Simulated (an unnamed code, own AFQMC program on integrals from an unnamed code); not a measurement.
# WH (quartet): quantum Monte Carlo beside coupled cluster at distance W1–H2 = 1.531 Å, def2-TZVP, part 2 of 2

unnamed code, Gaussian basis, and an in-house AFQMC program on its integrals; all values are calculated; def2-TZVP, frozen cores.

### 12 CCSDT(Q) on UHF

Input file in.yaml:

```yaml
crystal:
  periodic: [false, false, false]
  atoms:
    - {symbol: W, position_ang: [0.000000, 0.000000, 0.000000]}
    - {symbol: H, position_ang: [0.000000, 0.000000, 1.531000]}
basis:
  gaussian: {orbitals: def2-TZVP}
magnetization: {spin_polarized: true, initial_magnetization: 3}
correlation: {method: ccsdt_q, electrons: outside_noble_gas}
```

Command:

```
dft run in.yaml --threads 1 --pin off --events-out ev --progress --plain --max-ram 1382MiB
```

Standard output, cut to the lines that bear on the results:

```text
Functional definition: HF
  name "HF"
  cite "Fock, Z. Phys. 61, 126 (1930) doi:10.1007/BF01340294"
  parent pbe
[...]
683 factors; integrals over basis functions are off by at most 2.4e-7 eV
[...]
mean field -1819.25296527 eV, -66.8563133399 hartree, gradient 1.9e-6 eV, S^2 4.480997; 32 other end points of the search recorded, 0 dependent functions left out
determinant -1819.25296527 eV, -66.8563133399 hartree, with singles and doubles -1822.67791604 eV, -66.9821779589 hartree
determinant -1819.23468765 eV, -66.8556416497 hartree, with singles and doubles -1822.70550242 eV, -66.9831917399 hartree
determinant -1819.05317847 eV, -66.8489713102 hartree, with singles and doubles -1822.64451469 eV, -66.9809504820 hartree
determinant -1818.90777491 eV, -66.8436278280 hartree, with singles and doubles -1822.30734205 eV, -66.9685596161 hartree
[...]
determinant -1817.72877693 eV, -66.8003004512 hartree, with singles and doubles -1821.09664534 eV, -66.9240673325 hartree
determinant -1817.44120760 eV, -66.7897324735 hartree, with singles and doubles -1820.65072361 eV, -66.9076800112 hartree
determinant -1816.62867088 eV, -66.7598722997 hartree, with singles and doubles -1819.56520048 eV, -66.8677877720 hartree
determinant -1816.58384303 eV, -66.7582249066 hartree, with singles and doubles -1819.52795136 eV, -66.8664188920 hartree
4 core orbitals not correlated: weight in the atoms' cores, before any rotation towards them, 0.998 or more for the frozen orbitals, at most 0.001 for the correlated occupied ones
reference -1819.23468765 eV, -66.8556416497 hartree; 5, 2 occupied and 37, 40 virtual orbitals, 683 factors
second order -2.87331935 eV of doubles, -0.00000000 eV of singles
cycle   1  -3.18664374 eV  change   -3.1e-1 eV  update   7.4e-2
[...]
cycle   6  -3.53985783 eV  change    3.6e-7 eV  update   2.1e-7
perturbative correction -0.01797010 eV, -0.0006603889 hartree
Total energy: -1822.79251558 eV, -66.9863894146 hartree
```

Run time: 52 s. Hardware: 1 thread of Arm Neoverse V2, shared host; peak memory 0.25 GiB.

From the report: ⟨S²⟩ of the determinant 4.438 (pure quartet: 3.75); correlation -3.5578 eV; T1 0.156; largest double amplitude 0.18. The determinant is far from a pure spin state, so its energy mixes those of several spin states (harmless only where they are near-degenerate, as at dissociation).

### 13 Phaseless AFQMC, CISD trial on UHF

It reads the integrals that the CCSD(T) run on this determinant wrote.

Command:

```
afqmc ham --method phaseless --trial cisd --walkers 60 --populations 1 --least-time 40 --time-step 0.005 --steps-per-block 50 --equilibration-blocks 40 --max-blocks 300 --target-error 0.00032 --factor-cut 1e-05 --start spin_pure --seed 6624 --release-times 0.24,0.6,1.2,2,3,4.2 --release-step 0.04 --release-every 4 --taylor-order 6
```

Standard output:

```text
orbitals 42  electrons 5 2  factors 329 of 422
reference energy -66.85564138 Eh
CCSD correlation -0.13008251 Eh in 24 cycles, weight of the determinant in the CISD state 0.7413
energy of the start -66.999657 Eh
 block  time / (1/Eh)  mean weight  energy / Eh
     1     0.250  0.9988  -66.991835
     2     0.500  1.0003  -66.988498
     3     0.750  1.0020  -66.988447
     4     1.000  1.0015  -66.987622
     5     1.250  1.0000  -66.987993
     6     1.500  0.9998  -66.987610
     7     1.750  0.9998  -66.987706
     8     2.000  1.0023  -66.987571
     9     2.250  1.0013  -66.987725
    10     2.500  0.9995  -66.987976
    17     4.250  0.9994  -66.987950
    25     6.250  1.0009  -66.987304
    33     8.250  0.9991  -66.989204
    41    10.250  0.9998  -66.990896
    49    12.250  0.9990  -66.988863
    57    14.250  1.0017  -66.985317
    65    16.250  1.0010  -66.988618
    73    18.250  1.0027  -66.988679
    81    20.250  1.0012  -66.985397
    89    22.250  1.0002  -66.988412
    97    24.250  1.0001  -66.988917
   105    26.250  0.9996  -66.991352
   113    28.250  1.0016  -66.987613
   121    30.250  1.0014  -66.990041
   129    32.250  1.0021  -66.991819
   137    34.250  0.9989  -66.983924
   145    36.250  1.0006  -66.986614
   153    38.250  0.9985  -66.986854
   161    40.250  1.0005  -66.998813
   169    42.250  1.0011  -66.985013
   177    44.250  0.9975  -66.987732
   185    46.250  1.0000  -66.989437
   193    48.250  1.0014  -66.990844
   201    50.250  1.0004  -66.988872
   209    52.250  1.0017  -66.988425
   217    54.250  1.0024  -66.989898
   225    56.250  0.9987  -66.982188
   233    58.250  0.9995  -66.990835
   241    60.250  0.9998  -66.984569
   249    62.250  0.9996  -66.987020
   257    64.250  1.0005  -66.984796
   265    66.250  1.0002  -66.982366
   273    68.250  0.9996  -66.983396
   281    70.250  0.9997  -66.981475
   289    72.250  0.9999  -66.982336
   297    74.250  1.0026  -66.988111
   305    76.250  1.0010  -66.984464
   313    78.250  1.0001  -66.993249
   321    80.250  0.9961  -66.988795
   329    82.250  1.0003  -66.986244
   337    84.250  0.9995  -66.986950
blocks merged  error / Eh  count
     1  0.000199  300
     2  0.000252  150
     4  0.000322  75
     8  0.000388  37
    16  0.000469  18
    32  0.000590  9
released: time / (1/Eh)  energy / Eh  error  mean overlap
  0.24  -66.987647  0.000566  0.9951
  0.60  -66.988206  0.000515  0.9886
  1.20  -66.988298  0.000647  0.9866
  2.00  -66.989008  0.000768  0.9924
  3.00  -66.989290  0.000746  0.9744
  4.20  -66.989895  0.000908  0.9390
energy -66.987441 +/- 0.000469 Eh
```

Hardware: 1 thread of Arm Neoverse V2, shared host.

Energy -1822.8211 ± 0.0128 eV. The run doesn't count as converged. Caveats: constraint bias not in the error; halves of the run differ; other amplitudes. The error still grows with block length (0.0106 to 0.0160 eV), so the bar may be too small.

### 14 All levels side by side

On the ROHF determinant, counted from CCSDT(Q) (a yardstick, not exact):

```
                                              level  energy (eV)  from CCSDT(Q) (kJ/mol)  statistical error (kJ/mol)
                                                 HF   -1818.8261                  +380.0                                   
                                                MP2   -1821.9785                   +75.9                                   
                                               CCSD   -1822.5311                   +22.6                                   
                                            CCSD(T)   -1822.6970                    +6.5                                   
                                           CCSDT(Q)   -1822.7648                     0.0                                   
Phaseless AFQMC, CISD trial, step 0.005, 60 walkers   -1822.6899                    +7.2                         0.8
```

The functionals' totals stand on their own zeros and serve differences with other points: PBE -1837.763 eV; r2SCAN -1837.982 eV; PBE0 -1836.615 eV; B3LYP -1837.706 eV; wB97M-V -1834.277 eV; B2PLYP -1831.292 eV.

### 15 What came out

What follows sums up all 2 parts.

| quantity | value |
| --- | --- |
| CCSD(T) on ROHF from CCSDT(Q) | +6.5 kJ/mol |
| Phaseless AFQMC, CISD trial on ROHF from CCSDT(Q) | +7.2 ± 0.8 kJ/mol |

In words: On ROHF the phaseless walk with the CISD trial lies +7.2 kJ/mol from CCSDT(Q), 9 times its error bar. Error bars are statistical and leave out the constraint, the time step and what remains of the start. W carries a core potential, and spin-orbit coupling is left out.
